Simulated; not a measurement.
**Li: response to strain**

Li is deformed so: equal xx and yy strain of +3 %. What stress and forces result, by LAPW, PAW and all-electron datasets made for the crystal?

Program: an electronic-structure code. Level of theory: DFT PBE, scalar-relativistic. These are calculated values, not measurements.

**1. The structure to begin with**

Symmetry: Im-3m, No. 229, cubic system. Conventional cell: a = 3.500 Å, b = 3.500 Å, c = 3.500 Å, α = 90.00°, β = 90.00°, γ = 90.00°. Li (site symmetry m-3m) is surrounded by 8 Li at 3.03 Å.

As a file:

```cif
data_structure
_symmetry_space_group_name_H-M 'Im-3m'
_symmetry_Int_Tables_number 229
_cell_length_a 3.5000
_cell_length_b 3.5000
_cell_length_c 3.5000
_cell_angle_alpha 90.000
_cell_angle_beta 90.000
_cell_angle_gamma 90.000
_cell_volume 42.88
loop_
_atom_site_label
_atom_site_type_symbol
_atom_site_symmetry_multiplicity
_atom_site_Wyckoff_symbol
_atom_site_fract_x
_atom_site_fract_y
_atom_site_fract_z
_atom_site_occupancy
Li1 Li 2 a 0.00000 0.00000 0.00000 1
```

The file gives the conventional cell by its symmetry; the runs use the cell typed in the input.

**2. After the deformation**

Space group Im-3m before, I4/mmm after.

**3. All-electron LAPW**

input.yaml reads:

```yaml
crystal:
  lattice:
    - [-1.8025, 1.8025, 1.75]
    - [1.8025, -1.8025, 1.75]
    - [1.8025, 1.8025, -1.75]
  atoms:
    - { symbol: Li, position: [0.0, 0.0, 0.0] }
kpoints:
  mp_grid: { grid: [15, 15, 15] }
  band_path:
    path:
      - [0.0, 0.0, 0.0]
      - [0.0, 0.0, 0.5]
      - [-0.5, 0.5, 0.5]
      - [0.0, 0.0, 0.0]
      - [0.4856489773, 0.4856489773, -0.4856489773]
      - [-0.4856489773, 0.5143510227, 0.4856489773]
      - [-0.5, 0.5, 0.5]
      - [0.0, 0.0, 0.5]
      - [0.25, 0.25, 0.25]
    npoints: 5
scf:
  occupations: { method: fermi_dirac, width: 0.08 }
hamiltonian:
  xc: pbe
  pseudopotentials: { kind: all_electron, lapw: { basis_error: 0.00025 } }
output:
  forces: true
  stress: true
  eigenvalues: true
```

On the command line:

```bash
dft run input.yaml --threads 1 --pin off --max-ram 3072MiB --backend cpu --events-out ev --progress --plain --runs-dir out
```

Log, shortened:

```text
LAPW: plane waves up to 4.657 Å⁻¹, error target 2.5e-4 eV per atom; small_component_spin mean_spin; Li in spheres of 1.546 Å, 3 of its electrons in bands, Dirac shells []
[...]
Pseudopotentials: kind: all_electron
Pseudopotential: Li, LAPW, valence charge 3, Koelling and Harmon's equation, gaussian nucleus
Functional definition: PBE
[...]
Crystal: 1 atoms, lattice volume = 22.743 Å³
Basis set: ecut = 82.64243984081317 eV, 43 PW (Γ), exchange–correlation at level 2
Bands: 6, of which v1, the nominal top of the filled ones, is band 2 counted from 1 (1 counted from 0)
Symmetry: 16 space group operations
Space group: I4/mmm (ITA 139), of the structure as read, at distance tolerance 2.8e-5 Å
k-points: 288 of 3375
[...]
SCF iter   1: F=—  HF=-204.679713 eV  |F-HF|=—  |Δ(HF+E_count)|=         —  Δρ=1.59e-3  dr2=5.46e-4  ethr=1.82e-5  ⟨swp⟩=4.2  Hψ=15022  notcnv=0
[...]
SCF iter   4: F=-204.679047 eV  HF=-204.679047 eV  |F-HF|=1.43e-9  |Δ(HF+E_count)|=   8.05e-8  Δρ=1.56e-6  dr2=5.17e-10  ethr=1.12e-8  ⟨swp⟩=2.0  Hψ=4811  notcnv=0
[...]
NSCF: frozen V_eff on 41 k-points
SCF converged after 4 iterations
Free energy (F): -204.679047 eV
[...]
E sigma→0 (E₀):  -204.673524 eV
Entropy (-TS):   -0.011046 eV (-11.046 meV/atom)
Fermi energy:    0.591359 eV
[...]
--- Forces (eV/Å), atoms counted from 1 ---
  atom   1  Li     0.00000000     0.00000000     0.00000000
[...]
--- Stress (GPa, compression-positive) ---
       -1.310740       0.000000       0.000000
        0.000000      -1.310740       0.000000
        0.000000       0.000000      -1.322013
  P = ⅓ Tr σ = -1.3145 GPa (-13.145 kbar)
--- Band table (eV; the first three rows and the last of 288) ---
  k-point 0: bands = ["-46.1436", "-2.8465", "13.9512", "13.9512", "14.1232", "18.1275"]
[...]
```

It took 3.6 s on 1 thread of Intel Xeon Platinum 8488C (Sapphire Rapids), shared host; peak memory 0.27 GiB.

This run gives: pressure -1.31 GPa; no gap.

**4. Frozen-core PAW**

input.yaml reads:

```yaml
crystal:
  lattice:
    - [-1.8025, 1.8025, 1.75]
    - [1.8025, -1.8025, 1.75]
    - [1.8025, 1.8025, -1.75]
  atoms:
    - { symbol: Li, position: [0.0, 0.0, 0.0] }
kpoints:
  mp_grid: { grid: [15, 15, 15] }
scf:
  occupations: { method: fermi_dirac, width: 0.08 }
hamiltonian:
  xc: pbe
  pseudopotentials: { kind: paw }
output:
  forces: true
  stress: true
  eigenvalues: true
  efg: { contact_densities: true }
```

On the command line:

```bash
dft run input.yaml --threads 1 --pin off --max-ram 3072MiB --backend cpu --events-out ev --progress --plain --runs-dir out
```

Log, shortened:

```text
[...]
Pseudopotentials: kind: paw
Pseudopotential: Li, paw, valence charge 3, recommended cutoff 420 eV (normal)
[... 1 set-up line as earlier in the session ...]
[...]
Crystal: 1 atoms, lattice volume = 22.743 Å³
Basis set: ecut = 420 eV, 441 PW (Γ), exchange–correlation on 48×48×48 points (8 copies of the dense FFT grid, shifted against one another)
Bands: 6, of which v1, the nominal top of the filled ones, is band 2 counted from 1 (1 counted from 0)
[... 2 set-up lines as earlier in the session ...]
k-points: 288 of 3375
[...]
SCF iter   1: F=—  HF=-204.679993 eV  |F-HF|=—  |Δ(HF+E_count)|=         —  Δρ=2.26e-4  dr2=6.24e-6  ethr=1.77e-3  ⟨swp⟩=4.0  Hψ=13400  notcnv=0
[...]
SCF iter   6: F=-204.680003 eV  HF=-204.680003 eV  |F-HF|=5.68e-14  |Δ(HF+E_count)|=  2.50e-12  Δρ=1.26e-8  dr2=2.23e-14  ethr=1.00e-12  ⟨swp⟩=1.1  Hψ=4555  notcnv=0
[...]
SCF converged after 6 iterations
Free energy (F): -204.680003 eV
[...]
E sigma→0 (E₀):  -204.674482 eV
Entropy (-TS):   -0.011044 eV (-11.044 meV/atom)
Fermi energy:    0.693865 eV
[...]
--- Forces (eV/Å), atoms counted from 1 ---
  atom   1  Li     0.00000000     0.00000000     0.00000000
[...]
--- Stress (GPa, compression-positive) ---
       -1.315458       0.000000       0.000000
        0.000000      -1.315458      -0.000000
       -0.000000       0.000000      -1.326552
  P = ⅓ Tr σ = -1.3192 GPa (-13.192 kbar)
--- PAW observables at the nuclei: V_zz in 10²¹ V/m², potentials from the cell's mean, atoms counted from 1 ---
  atom   1  Li V_zz =    +0.003292   η = 0.0000   by run symmetry: allowed
            electrostatic potential = -160.808815 V   contact ρ = 94.692373 e/Å³
--- Band table (eV; the first three rows and the last of 288) ---
  k-point 0: bands = ["-46.0434", "-2.7455", "14.0531", "14.0531", "14.2252", "18.2228"]
[...]
```

Run time: 1.9 s. Hardware: 1 thread of Intel Xeon Platinum 8488C (Sapphire Rapids), shared host; peak memory 0.37 GiB.

This run gives: pressure -1.32 GPa; no gap.

**5. Datasets made for this crystal**

Edit input.yaml of step 4 so:

```diff
@@ -13,3 +13,3 @@
   xc: pbe
-  pseudopotentials: { kind: paw }
+  pseudopotentials: { kind: all_electron, datasets: crystal }
 output:
```

On the command line:

```bash
dft run input.yaml --threads 1 --pin off --max-ram 3072MiB --backend cpu --events-out ev --progress --plain --runs-dir out
```

Log, shortened:

```text
[...]
[... 1 set-up line as earlier in the session ...]
Pseudopotential: Li, paw, valence charge 1, recommended cutoff 100 eV (normal), Koelling and Harmon's equation, gaussian nucleus
[... 1 set-up line as earlier in the session ...]
[...]
Crystal: 1 atoms, lattice volume = 22.743 Å³
Basis set: ecut = 100 eV, 55 PW (Γ), exchange–correlation on 24×24×24 points (8 copies of the dense FFT grid, shifted against one another)
Bands: 5, of which v1, the nominal top of the filled ones, is band 1 counted from 1 (0 counted from 0)
[... 2 set-up lines as earlier in the session ...]
k-points: 288 of 3375
[...]
SCF iter   1: F=—  HF=-204.670662 eV  |F-HF|=—  |Δ(HF+E_count)|=         —  Δρ=2.31e-3  dr2=1.41e-3  ethr=1.35e-4  ⟨swp⟩=3.5  Hψ=9707  notcnv=0
[...]
Past the cutoffs: a stress includes 0.0000 GPa for waves and charges beyond them, in addition to the slope of what the spheres take
In the spheres:  the bands' charges fall short by 2.7e-6 e at most (sound up to 1e-3)
Fermi energy:    0.591372 eV
[...]
  The terms above E_closure are by the made datasets' own strengths, without shells solved beside the bands.
--- Forces (eV/Å), atoms counted from 1 ---
  atom   1  Li    -0.00000000     0.00000000    -0.00000000
[...]
--- Stress (GPa, compression-positive) ---
       -1.311480      -0.000000       0.000000
       -0.000000      -1.311480       0.000000
        0.000000      -0.000000      -1.322773
  P = ⅓ Tr σ = -1.3152 GPa (-13.152 kbar)
--- PAW observables at the nuclei: V_zz in 10²¹ V/m², potentials from the cell's mean, atoms counted from 1 ---
  atom   1  Li V_zz =    +0.002047   η = 0.0000   by run symmetry: allowed
            electrostatic potential = -160.812934 V   contact ρ = 94.697118 e/Å³
--- Band table (eV; the first three rows and the last of 288) ---
  k-point 0: bands = ["-2.8465", "13.9506", "13.9506"]
[...]
```

It took 2.5 s on 1 thread of Intel Xeon Platinum 8488C (Sapphire Rapids), shared host; peak memory 0.3 GiB.

This run gives: pressure -1.32 GPa; no gap.

**6. Side by side**

Stress (GPa, compression positive):

```tsv
method	xx	yy	zz	yz	xz	xy
LAPW	-1.31	-1.31	-1.32	0.00	0.00	0.00
PAW	-1.32	-1.32	-1.33	0.00	0.00	0.00
crystal datasets	-1.31	-1.31	-1.32	0.00	0.00	0.00
```

```
          method  pressure (GPa)  SCF cycles, all passes
            LAPW           -1.31                       4
             PAW           -1.32                       6
crystal datasets           -1.32                       5
```

**7. Outcome**

| quantity | value |
| --- | --- |
| pressure | LAPW -1.31, PAW -1.32, crystal datasets -1.32 GPa |
| largest shear or deviatoric stress (LAPW) | 0.01 GPa |

What this shows: The largest part of the stress beyond the pressure is 0.01 GPa in size, in the zz component. No run of the undeformed cell stands beside it, so the pressure holds what the given cell had before the change. PAW: stress within 0.01 GPa of LAPW. Crystal datasets: stress within 0.01 GPa of LAPW.
